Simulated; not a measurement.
# CH₃BOTe: a spread of methods and bases

How do the results and run time of CH₃BOTe respond when the settings are drawn wide?

Method: the settings change from run to run; program: unnamed code, Gaussian basis.

## (1) The molecule

The geometry comes from an earlier relaxation with PBE0-D4 in a triple-zeta def2 set; it is a stationary point, not always the lowest conformer. Te takes a core potential in def2 sets; no spin-orbit term is included.

SMILES `O=CB[TeH]`, 7 atoms, charge 0, spin multiplicity 1.

Atoms are counted from 1 here; the program's logs count them from 0.

Bond lengths: O1–C2 1.209 Å, C2–B3 1.574 Å, C2–H5 1.119 Å, B3–Te4 2.097 Å, B3–H6 1.192 Å, Te4–H7 1.660 Å. Angles: O1–C2–B3 123.5°, O1–C2–H5 119.2°, B3–C2–H5 117.2°, C2–B3–Te4 121.3°, C2–B3–H6 121.7°, Te4–B3–H6 117.0°, B3–Te4–H7 95.3°.

## (2) B2PLYP/def2-mTZVPP

Set apart from the defaults: high accuracy.

in.yaml

```yaml
crystal:
  periodic: [false, false, false]
  atoms:
    - {symbol: O, position_ang: [-1.646258, 0.260385, -0.924217]}
    - {symbol: C, position_ang: [-0.592697, 0.703222, -0.528318]}
    - {symbol: B, position_ang: [0.133672, 0.189544, 0.769557]}
    - {symbol: Te, position_ang: [1.236284, -1.594108, 0.766598]}
    - {symbol: H, position_ang: [-0.098874, 1.530689, -1.097730]}
    - {symbol: H, position_ang: [0.112130, 0.810755, 1.786940]}
    - {symbol: H, position_ang: [0.917246, -1.968489, -0.818429]}
basis:
  gaussian: {orbitals: def2-mTZVPP}
hamiltonian: {xc: {name: B2PLYP}}
accuracy: high
```

Launch:

```console
dft run in.yaml --threads 2 --pin off --events-out ev --progress --plain --max-ram 4352MiB
```

The program printed:

```text
Functional definition: B2PLYP
  name "B2PLYP"
  cite "Grimme, J. Chem. Phys. 124, 034108 (2006) doi:10.1063/1.2148954"
  cite "Becke, Phys. Rev. A 38, 3098 (1988) doi:10.1103/PhysRevA.38.3098"
  cite "Lee, Yang & Parr, Phys. Rev. B 37, 785 (1988) doi:10.1103/PhysRevB.37.785"
  parameter a = 0.53
  parameter c = 0.27
  exchange = (1 - a)*b88_x + a*exact_x
  correlation = (1 - c)*lyp_c + c*(mp2_os + mp2_ss)
2413 factors; integrals over basis functions are off by at most 4.9e-9 eV
mean field evaluation 1: about -11082.7941 eV, gradient 4.2e1 eV
mean field evaluation 2: about -11082.8536 eV, gradient 4.2e1 eV
mean field evaluation 4: about -11086.7409 eV, gradient 7.3e0 eV
mean field evaluation 8: about -11086.8855 eV, gradient 6.7e-1 eV
mean field evaluation 16: about -11086.8869 eV, gradient 3.7e-4 eV
mean field -11086.88690082 eV, -407.4355786431 hartree, gradient 3.9e-8 eV, S^2 0.000000; 0 other end points of the search recorded, 0 dependent functions left out
7 core orbitals not correlated: weight in the atoms' cores, before any rotation towards them, 1.000 or more for the frozen orbitals, at most 0.000 for the correlated occupied ones
reference -11086.88692526 eV, -407.4355795416 hartree; 16, 16 occupied and 90, 90 virtual orbitals, 2413 factors
second order -19.72717051 eV of doubles, -0.00000000 eV of singles
Total energy: -11092.21326130 eV, -407.6313187806 hartree
```

Wall time 15 s (2 threads of Arm Neoverse N1, shared host); peak memory 0.44 GiB.

## (3) r2SCAN50/STO-3G

Set apart from the defaults: multiplicity 3, atoms shaken by 0.15 Å.

in.yaml

```yaml
crystal:
  periodic: [false, false, false]
  atoms:
    - {symbol: O, position_ang: [-1.694001, -0.082988, -0.988263]}
    - {symbol: C, position_ang: [-0.696874, 0.625246, -0.473474]}
    - {symbol: B, position_ang: [0.138542, 0.292918, 0.703879]}
    - {symbol: Te, position_ang: [1.184375, -1.458265, 0.802561]}
    - {symbol: H, position_ang: [-0.083014, 1.670549, -0.972047]}
    - {symbol: H, position_ang: [-0.103250, 0.929880, 1.852044]}
    - {symbol: H, position_ang: [0.734397, -2.178950, -0.955512]}
basis:
  gaussian: {orbitals: STO-3G}
magnetization: {spin_polarized: true, initial_magnetization: 2}
hamiltonian: {xc: {name: r2SCAN50}}
output: {forces: true}
```

Launched as before.

The program printed, cut to the lines that bear on the results:

```text
Functional definition: r2SCAN50
  name "r2SCAN50"
  cite "Bursch, Neugebauer, Ehlert & Grimme, J. Chem. Phys. 156, 134105 (2022) doi:10.1063/5.0086040"
  cite "Furness, Kaplan, Ning, Perdew & Sun, J. Phys. Chem. Lett. 11, 8208 (2020) doi:10.1021/acs.jpclett.0c02405"
  cite "Furness, Kaplan, Ning, Perdew & Sun, J. Phys. Chem. Lett. 11, 9248 (2020) doi:10.1021/acs.jpclett.0c03077"
  parent r2scan
[...]
538 factors; integrals over basis functions are off by at most 8.8e-5 eV
[...]
mean field -181977.81197836 eV, -6687.5612412135 hartree, gradient 2.0e-5 eV, S^2 2.007281; 2 other end points of the search recorded, 0 dependent functions left out
[...]
reference -181977.81198171 eV, -6687.5612413367 hartree; 38, 36 occupied and 7, 9 virtual orbitals, 538 factors
Total energy: -181977.81198171 eV, -6687.5612413367 hartree
Atom 0 at    -1.694001    -0.082988    -0.988263 Å, force    -0.802675    -0.615280    -1.489781 eV/Å
Atom 1 at    -0.696874     0.625246    -0.473474 Å, force     3.791025     6.091899    -0.929766 eV/Å
Atom 2 at     0.138542     0.292918     0.703879 Å, force    -1.877302     0.771146     4.471677 eV/Å
Atom 3 at     1.184375    -1.458265     0.802561 Å, force    -0.094585    -2.654820    -3.267154 eV/Å
Atom 4 at    -0.083014     1.670549    -0.972047 Å, force    -3.508336    -4.020759     1.070170 eV/Å
Atom 5 at    -0.103250     0.929880     1.852044 Å, force     1.532255    -1.301831    -3.573107 eV/Å
Atom 6 at     0.734397    -2.178950    -0.955512 Å, force     0.959618     1.729645     3.717962 eV/Å
Dipole moment:     0.051188     0.163452    -0.334402 e Å
```

Run time: 8 s. Hardware: 2 threads of Arm Neoverse N1, shared host; peak memory 0.36 GiB.

Largest force 7.235 eV/Å, dipole 1.80 D, ⟨S²⟩ 2.007.

## (4) B3LYP5/x2c-TZVPPall

Options: high accuracy.

in.yaml

```yaml
crystal:
  periodic: [false, false, false]
  atoms:
    - {symbol: O, position_ang: [-1.646258, 0.260385, -0.924217]}
    - {symbol: C, position_ang: [-0.592697, 0.703222, -0.528318]}
    - {symbol: B, position_ang: [0.133672, 0.189544, 0.769557]}
    - {symbol: Te, position_ang: [1.236284, -1.594108, 0.766598]}
    - {symbol: H, position_ang: [-0.098874, 1.530689, -1.097730]}
    - {symbol: H, position_ang: [0.112130, 0.810755, 1.786940]}
    - {symbol: H, position_ang: [0.917246, -1.968489, -0.818429]}
basis:
  gaussian: {orbitals: x2c-TZVPPall}
hamiltonian: {xc: {name: B3LYP5}}
accuracy: high
```

Launched as before.

The program printed, cut to the lines that bear on the results:

```text
Functional definition: B3LYP5
  name "B3LYP5"
  cite "Stephens, Devlin, Chabalowski & Frisch, J. Phys. Chem. 98, 11623 (1994) doi:10.1021/j100096a001"
  cite "Becke, Phys. Rev. A 38, 3098 (1988) doi:10.1103/PhysRevA.38.3098"
  cite "Lee, Yang & Parr, Phys. Rev. B 37, 785 (1988) doi:10.1103/PhysRevB.37.785"
  cite "Vosko, Wilk & Nusair, Can. J. Phys. 58, 1200 (1980) doi:10.1139/p80-159"
[...]
3407 factors; integrals over basis functions are off by at most 3.5e-8 eV
[...]
mean field -188678.12533297 eV, -6933.7932153599 hartree, gradient 8.8e-9 eV, S^2 0.000000; 0 other end points of the search recorded, 0 dependent functions left out
reference -188678.12537206 eV, -6933.7932167966 hartree; 37, 37 occupied and 158, 158 virtual orbitals, 3407 factors
Total energy: -188678.12537206 eV, -6933.7932167966 hartree
Relativity: scalar
```

Run time: 32 s. Hardware: 2 threads of Arm Neoverse N1, shared host; peak memory 1.1 GiB.

## (5) CAM-B3LYP/x2c-TZVPPall

Options: atoms shaken by 0.08 Å.

in.yaml

```yaml
crystal:
  periodic: [false, false, false]
  atoms:
    - {symbol: O, position_ang: [-1.619806, 0.270822, -0.987287]}
    - {symbol: C, position_ang: [-0.693185, 0.695077, -0.577984]}
    - {symbol: B, position_ang: [0.154370, 0.263463, 0.686199]}
    - {symbol: Te, position_ang: [1.142025, -1.583079, 0.670741]}
    - {symbol: H, position_ang: [-0.131046, 1.695498, -0.983957]}
    - {symbol: H, position_ang: [0.180706, 0.628717, 1.899729]}
    - {symbol: H, position_ang: [0.839145, -1.954731, -0.827711]}
basis:
  gaussian: {orbitals: x2c-TZVPPall}
hamiltonian: {xc: {name: CAM-B3LYP}}
output: {forces: true}
```

Same command.

The program printed, cut to the lines that bear on the results:

```text
Functional definition: CAM-B3LYP
  name "CAM-B3LYP"
  cite "Yanai, Tew & Handy, Chem. Phys. Lett. 393, 51 (2004) doi:10.1016/j.cplett.2004.06.011"
  cite "Iikura, Tsuneda, Yanai & Hirao, J. Chem. Phys. 115, 3540 (2001) doi:10.1063/1.1383587"
  cite "Becke, Phys. Rev. A 38, 3098 (1988) doi:10.1103/PhysRevA.38.3098"
  cite "Lee, Yang & Parr, Phys. Rev. B 37, 785 (1988) doi:10.1103/PhysRevB.37.785"
  cite "Vosko, Wilk & Nusair, Can. J. Phys. 58, 1200 (1980) doi:10.1139/p80-159"
[...]
  # Exact exchange under (alpha + beta erf(omega r))/r, Becke's under what is left of 1/r.
[...]
1261 factors; their error is unknown
265 factors; integrals over basis functions are off by at most 1.2e-5 eV
[...]
mean field -188690.79177517 eV, -6934.2586985253 hartree, gradient 4.3e-5 eV, S^2 0.000000; 0 other end points of the search recorded, 0 dependent functions left out
[...]
reference -188690.79189181 eV, -6934.2587028118 hartree; 37, 37 occupied and 158, 158 virtual orbitals, 1261 factors
Total energy: -188690.79189181 eV, -6934.2587028118 hartree
Relativity: scalar
Atom 0 at    -1.619806     0.270822    -0.987287 Å, force    -9.662439    -4.389057    -4.707888 eV/Å
Atom 1 at    -0.693185     0.695077    -0.577984 Å, force    10.847312     6.424073     5.076006 eV/Å
Atom 2 at     0.154370     0.263463     0.686199 Å, force    -0.380527    -1.094709     2.006353 eV/Å
Atom 3 at     1.142025    -1.583079     0.670741 Å, force     0.676206     0.239730     1.396908 eV/Å
Atom 4 at    -0.131046     1.695498    -0.983957 Å, force    -0.975874    -1.101674    -0.277480 eV/Å
Atom 5 at     0.180706     0.628717     1.899729 Å, force    -0.186664     0.361310    -1.844587 eV/Å
Atom 6 at     0.839145    -1.954731    -0.827711 Å, force    -0.318014    -0.439673    -1.649312 eV/Å
Dipole moment:     0.361168    -0.027757     0.155328 e Å
```

Run time: 13 s. Hardware: 2 threads of Arm Neoverse N1, shared host; peak memory 0.6 GiB.

Largest force 13.590 eV/Å, dipole 1.89 D.

## (6) B2GP-PLYP/def2-TZVP

This run has multiplicity 3, finite nuclei, a point charge of 2.00 e beside it.

in.yaml

```yaml
crystal:
  periodic: [false, false, false]
  atoms:
    - {symbol: O, position_ang: [-1.646258, 0.260385, -0.924217]}
    - {symbol: C, position_ang: [-0.592697, 0.703222, -0.528318]}
    - {symbol: B, position_ang: [0.133672, 0.189544, 0.769557]}
    - {symbol: Te, position_ang: [1.236284, -1.594108, 0.766598]}
    - {symbol: H, position_ang: [-0.098874, 1.530689, -1.097730]}
    - {symbol: H, position_ang: [0.112130, 0.810755, 1.786940]}
    - {symbol: H, position_ang: [0.917246, -1.968489, -0.818429]}
basis:
  gaussian: {orbitals: def2-TZVP, nuclear_model: gaussian, point_charges: [{charge: 2.00, position_ang: [5.586, 0.756, -0.600]}]}
magnetization: {spin_polarized: true, initial_magnetization: 2}
hamiltonian: {xc: {name: B2GP-PLYP}}
```

Launched as before.

The program printed, cut to the lines that bear on the results:

```text
Functional definition: B2GP-PLYP
  name "B2GP-PLYP"
  cite "Karton, Tarnopolsky, Lamère, Schatz & Martin, J. Phys. Chem. A 112, 12868 (2008) doi:10.1021/jp801805p"
  cite "Becke, Phys. Rev. A 38, 3098 (1988) doi:10.1103/PhysRevA.38.3098"
  cite "Lee, Yang & Parr, Phys. Rev. B 37, 785 (1988) doi:10.1103/PhysRevB.37.785"
[...]
1232 factors; integrals over basis functions are off by at most 9.0e-4 eV
[...]
mean field -11080.50746042 eV, -407.2011385328 hartree, gradient 4.8e-6 eV, S^2 2.018067; 4 other end points of the search recorded, 0 dependent functions left out
7 core orbitals not correlated: weight in the atoms' cores, before any rotation towards them, 1.000 or more for the frozen orbitals, at most 0.000 for the correlated occupied ones
reference -11080.50757548 eV, -407.2011427613 hartree; 17, 15 occupied and 137, 139 virtual orbitals, 1232 factors
second order -27.77249764 eV of doubles, -0.00000000 eV of singles
Total energy: -11090.50567464 eV, -407.5685661281 hartree
```

Wall time 33 s (2 threads of Arm Neoverse N1, shared host); peak memory 0.59 GiB.

⟨S²⟩ 2.018.

## (7) BHLYP/def2-mTZVPP

Edit in.yaml of step 6 so:

```diff
@@ -11,4 +11,4 @@
 basis:
-  gaussian: {orbitals: def2-TZVP, nuclear_model: gaussian, point_charges: [{charge: 2.00, position_ang: [5.586, 0.756, -0.600]}]}
-magnetization: {spin_polarized: true, initial_magnetization: 2}
-hamiltonian: {xc: {name: B2GP-PLYP}}
+  gaussian: {orbitals: def2-mTZVPP}
+hamiltonian: {xc: {name: BHLYP}}
+output: {forces: true}
```

The command is unchanged.

The program printed, cut to the lines that bear on the results:

```text
Functional definition: BHLYP
  name "BHLYP"
  cite "Becke, J. Chem. Phys. 98, 1372 (1993) doi:10.1063/1.464304"
  cite "Becke, Phys. Rev. A 38, 3098 (1988) doi:10.1103/PhysRevA.38.3098"
  cite "Lee, Yang & Parr, Phys. Rev. B 37, 785 (1988) doi:10.1103/PhysRevB.37.785"
[...]
1126 factors; integrals over basis functions are off by at most 1.1e-3 eV
[...]
mean field -11099.34192292 eV, -407.8932922633 hartree, gradient 4.1e-5 eV, S^2 0.000000; 0 other end points of the search recorded, 0 dependent functions left out
[...]
reference -11099.34208539 eV, -407.8932982339 hartree; 23, 23 occupied and 90, 90 virtual orbitals, 1126 factors
Total energy: -11099.34208539 eV, -407.8932982339 hartree
Atom 0 at    -1.646258     0.260385    -0.924217 Å, force     0.638886     0.279943     0.218101 eV/Å
Atom 1 at    -0.592697     0.703222    -0.528318 Å, force    -0.394865     0.066592    -0.312058 eV/Å
Atom 2 at     0.133672     0.189544     0.769557 Å, force    -0.126090     0.263494     0.213635 eV/Å
Atom 3 at     1.236284    -1.594108     0.766598 Å, force     0.070900    -0.197699    -0.182344 eV/Å
Atom 4 at    -0.098874     1.530689    -1.097730 Å, force    -0.214866    -0.302195     0.166316 eV/Å
Atom 5 at     0.112130     0.810755     1.786940 Å, force    -0.016258    -0.133004    -0.285864 eV/Å
Atom 6 at     0.917246    -1.968489    -0.818429 Å, force     0.042294     0.022869     0.182213 eV/Å
Dipole moment:     0.526076     0.033500     0.187465 e Å
```

Run time: 4.9 s. Hardware: 2 threads of Arm Neoverse N1, shared host; peak memory 0.36 GiB.

Largest force 0.731 eV/Å, dipole 2.69 D.

## (8) wB97/STO-3G

Edit in.yaml of step 7 so:

```diff
@@ -11,4 +11,4 @@
 basis:
-  gaussian: {orbitals: def2-mTZVPP}
-hamiltonian: {xc: {name: BHLYP}}
+  gaussian: {orbitals: STO-3G}
+hamiltonian: {xc: {name: wB97}}
 output: {forces: true}
```

Same command.

The program printed, cut to the lines that bear on the results:

```text
Functional definition: wB97
  name "wB97"
  cite "Chai & Head-Gordon, J. Chem. Phys. 128, 084106 (2008) doi:10.1063/1.2834918"
  cite "Becke, J. Chem. Phys. 107, 8554 (1997) doi:10.1063/1.475007"
[...]
  # The coefficients of nought are those of the uniform gas.
[...]
      + integral(e_c_pw_opposite_spin*poly(b97_u_opposite, 1, cos1, cos2, cos3, cos4))
538 factors; integrals over basis functions are off by at most 8.7e-5 eV
173 factors; integrals over basis functions are off by at most 4.6e-6 eV
[...]
mean field -181983.18844611 eV, -6687.7588227592 hartree, gradient 4.0e-5 eV, S^2 0.000000; 0 other end points of the search recorded, 0 dependent functions left out
[...]
reference -181983.18844070 eV, -6687.7588225601 hartree; 37, 37 occupied and 8, 8 virtual orbitals, 538 factors
Total energy: -181983.18844070 eV, -6687.7588225601 hartree
Atom 0 at    -1.646258     0.260385    -0.924217 Å, force    -4.161497    -1.730109    -1.606283 eV/Å
Atom 1 at    -0.592697     0.703222    -0.528318 Å, force     3.185278     1.545389     1.164886 eV/Å
Atom 2 at     0.133672     0.189544     0.769557 Å, force     0.889139    -0.166785     1.121787 eV/Å
Atom 3 at     1.236284    -1.594108     0.766598 Å, force    -0.291178     0.159913    -0.382232 eV/Å
Atom 4 at    -0.098874     1.530689    -1.097730 Å, force     0.393941     0.359217    -0.058373 eV/Å
Atom 5 at     0.112130     0.810755     1.786940 Å, force    -0.120831    -0.209563    -0.587156 eV/Å
Atom 6 at     0.917246    -1.968489    -0.818429 Å, force     0.105147     0.041937     0.347371 eV/Å
Dipole moment:     0.153182     0.097825    -0.121857 e Å
```

Run time: 3.9 s. Hardware: 2 threads of Arm Neoverse N1, shared host; peak memory 0.36 GiB.

Largest force 4.785 eV/Å, dipole 1.05 D.

## (9) revPBE0/ANO-RCC-VTZP

Set apart from the defaults: a point charge of -1.00 e beside it, D3(BJ) with three-body dispersion, the search for lower states set to off.

Edit in.yaml of step 8 so:

```diff
@@ -11,4 +11,5 @@
 basis:
-  gaussian: {orbitals: STO-3G}
-hamiltonian: {xc: {name: wB97}}
+  gaussian: {orbitals: ANO-RCC-VTZP, point_charges: [{charge: -1.00, position_ang: [4.307, 0.931, 0.866]}]}
+hamiltonian: {xc: {name: revPBE0}, dispersion: d3bjatm}
+scf: {lower_state_search: off}
 output: {forces: true}
```

Same command.

The program printed, cut to the lines that bear on the results:

```text
Functional definition: revPBE0
  name "revPBE0"
  cite "Zhang & Yang, Phys. Rev. Lett. 80, 890 (1998) doi:10.1103/PhysRevLett.80.890"
  cite "Adamo & Barone, J. Chem. Phys. 110, 6158 (1999) doi:10.1063/1.478522"
  cite "Perdew, Burke & Ernzerhof, Phys. Rev. Lett. 77, 3865 (1996) doi:10.1103/PhysRevLett.77.3865"
[...]
1651 factors; their error is unknown
[...]
mean field -188674.18900266 eV, -6933.6485578893 hartree, gradient 2.9e-6 eV, S^2 0.000000; 0 other end points of the search recorded, 0 dependent functions left out
[...]
reference -188674.18906954 eV, -6933.6485603470 hartree; 37, 37 occupied and 163, 163 virtual orbitals, 1651 factors
Total energy: -188674.51441009 eV, -6933.6605163917 hartree
Relativity: scalar
Atom 0 at    -1.646258     0.260385    -0.924217 Å, force    -0.531863    -0.130610    -0.262359 eV/Å
Atom 1 at    -0.592697     0.703222    -0.528318 Å, force     0.462874     0.181619     0.176652 eV/Å
Atom 2 at     0.133672     0.189544     0.769557 Å, force     0.219454    -0.051781     0.069923 eV/Å
Atom 3 at     1.236284    -1.594108     0.766598 Å, force     0.127602     0.191301     0.044887 eV/Å
Atom 4 at    -0.098874     1.530689    -1.097730 Å, force    -0.001084    -0.061226     0.029884 eV/Å
Atom 5 at     0.112130     0.810755     1.786940 Å, force    -0.035505    -0.025044    -0.022123 eV/Å
Atom 6 at     0.917246    -1.968489    -0.818429 Å, force    -0.073809    -0.027375    -0.040954 eV/Å
Dipole moment:     0.894970     0.112240     0.262697 e Å
Checks for a lower state left out: stability, starts, cluster_reference, orbital_swaps, neighbouring_geometries, increment
```

It took 27 s on 2 threads of Arm Neoverse N1, shared host; peak memory 0.76 GiB.

Largest force 0.607 eV/Å, dipole 4.51 D.

## (10) wB97X/def2-mTZVPP

Options: coordinates scaled by 0.96.

in.yaml

```yaml
crystal:
  periodic: [false, false, false]
  atoms:
    - {symbol: O, position_ang: [-1.580408, 0.249970, -0.887248]}
    - {symbol: C, position_ang: [-0.568989, 0.675093, -0.507185]}
    - {symbol: B, position_ang: [0.128325, 0.181963, 0.738774]}
    - {symbol: Te, position_ang: [1.186832, -1.530344, 0.735934]}
    - {symbol: H, position_ang: [-0.094919, 1.469462, -1.053821]}
    - {symbol: H, position_ang: [0.107645, 0.778325, 1.715462]}
    - {symbol: H, position_ang: [0.880556, -1.889750, -0.785692]}
basis:
  gaussian: {orbitals: def2-mTZVPP}
hamiltonian: {xc: {name: wB97X}}
output: {forces: true}
```

Same command.

The program printed, cut to the lines that bear on the results:

```text
Functional definition: wB97X
  name "wB97X"
  cite "Chai & Head-Gordon, J. Chem. Phys. 128, 084106 (2008) doi:10.1063/1.2834918"
  cite "Becke, J. Chem. Phys. 107, 8554 (1997) doi:10.1063/1.475007"
[...]
  # The coefficients of nought are those of the uniform gas.
[...]
      + exact_x_lr(omega)
[...]
      + integral(e_c_pw_opposite_spin*poly(b97_u_opposite, 1, cos1, cos2, cos3, cos4))
1125 factors; integrals over basis functions are off by at most 1.1e-3 eV
262 factors; integrals over basis functions are off by at most 2.3e-5 eV
[...]
mean field -11102.81207812 eV, -408.0208181144 hartree, gradient 3.5e-5 eV, S^2 0.000000; 0 other end points of the search recorded, 0 dependent functions left out
[...]
reference -11102.81204688 eV, -408.0208169665 hartree; 23, 23 occupied and 90, 90 virtual orbitals, 1125 factors
Total energy: -11102.81204688 eV, -408.0208169665 hartree
Atom 0 at    -1.580408     0.249970    -0.887248 Å, force    -4.808970    -2.009072    -1.835311 eV/Å
Atom 1 at    -0.568989     0.675093    -0.507185 Å, force     3.033130     1.562987     0.955935 eV/Å
Atom 2 at     0.128325     0.181963     0.738774 Å, force     0.178830     0.059017     0.631448 eV/Å
Atom 3 at     1.186832    -1.530344     0.735934 Å, force     1.150023    -1.207804     1.183382 eV/Å
Atom 4 at    -0.094919     1.469462    -1.053821 Å, force     0.729935     1.195651    -0.820361 eV/Å
Atom 5 at     0.107645     0.778325     1.715462 Å, force    -0.073486     0.735644     1.090052 eV/Å
Atom 6 at     0.880556    -1.889750    -0.785692 Å, force    -0.209463    -0.336423    -1.205145 eV/Å
Dipole moment:     0.479876     0.000529     0.152038 e Å
```

It took 11 s on 2 threads of Arm Neoverse N1, shared host; peak memory 0.36 GiB.

Largest force 5.525 eV/Å, dipole 2.42 D.

## (11) The runs in one table

| level | charge | multiplicity | geometry | functions | energy (eV) | time |
| --- | --- | --- | --- | --- | --- | --- |
| B2PLYP/def2-mTZVPP | 0 | 1 | relaxed | 113 | -11092.213 | 15 s |
| r2SCAN50/STO-3G | 0 | 3 | shaken | 45 | -181977.812 | 8 s |
| B3LYP5/x2c-TZVPPall | 0 | 1 | relaxed | 195 | -188678.125 | 32 s |
| CAM-B3LYP/x2c-TZVPPall | 0 | 1 | shaken | 195 | -188690.792 | 13 s |
| B2GP-PLYP/def2-TZVP | 0 | 3 | relaxed, point charge | 161 | -11090.506 | 33 s |
| BHLYP/def2-mTZVPP | 0 | 1 | relaxed | 113 | -11099.342 | 4.9 s |
| wB97/STO-3G | 0 | 1 | relaxed | 45 | -181983.188 | 3.9 s |
| revPBE0/ANO-RCC-VTZP | 0 | 1 | relaxed, point charge | 200 | -188674.514 | 27 s |
| wB97X/def2-mTZVPP | 0 | 1 | scaled | 113 | -11102.812 | 11 s |

## (12) What came out

| quantity | value |
| --- | --- |
| runs | 9 |
| quickest | wB97/STO-3G, 3.9 s |
| slowest | B2GP-PLYP/def2-TZVP, 33 s |
| spread of total energies, same state and geometry | 177585.9 eV |
| dipole, same state and geometry | 1.05 to 2.69 D |

Run time spans a factor of 8, from wB97/STO-3G to B2GP-PLYP/def2-TZVP. The jobs differ in tasks and options as well as level. Total energies at one charge and spin differ by 177586 eV between levels, so only differences within one level mean anything. At the PBE0-D4/def2-TZVP geometry and in the same state, runs without warnings or point charges leave forces up to 4.78 eV/Å (wB97/STO-3G), against 13.6 eV/Å where the atoms were moved.
